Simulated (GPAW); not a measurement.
Si:

```
Si
1.0
     0.00000    2.72185    2.72185
     2.72185    0.00000    2.72185
     2.72185    2.72185    0.00000
Si
2
Direct
  0.50000 0.50000 0.50000
  0.75000 0.75000 0.75000
```

Base run:

```yaml
Program: GPAW 26.7.0
Functional: PBE0
Potentials_or_basis: GPAW PAW data sets (gpaw-data 1.2.1)
Cutoff: 500 eV
Basis: pw
k_mesh: 5 × 5 × 5
Occupations: fermi-dirac, width 0.05 eV
Spin: no spin polarisation
```

Its results: band gap on the k mesh 1.83 eV, indirect (least direct gap 3.99 eV).

Task: The run is repeated on the same cell with these changes: functional from PBE0 to HSE06. What comes out?

Result: Band gap on the k mesh 1.19 eV, indirect (least direct gap 3.33 eV).

Caveats: an odd mesh through Γ misses points on the zone boundary, where band edges often lie.

Time and hardware: of two timed runs behind this (inputs of 2 atoms), the shorter needed 2.2 min of wall time and the longer 3.4 min, on 4 MPI ranks of Arm Neoverse V2. The hosts were shared with other jobs.
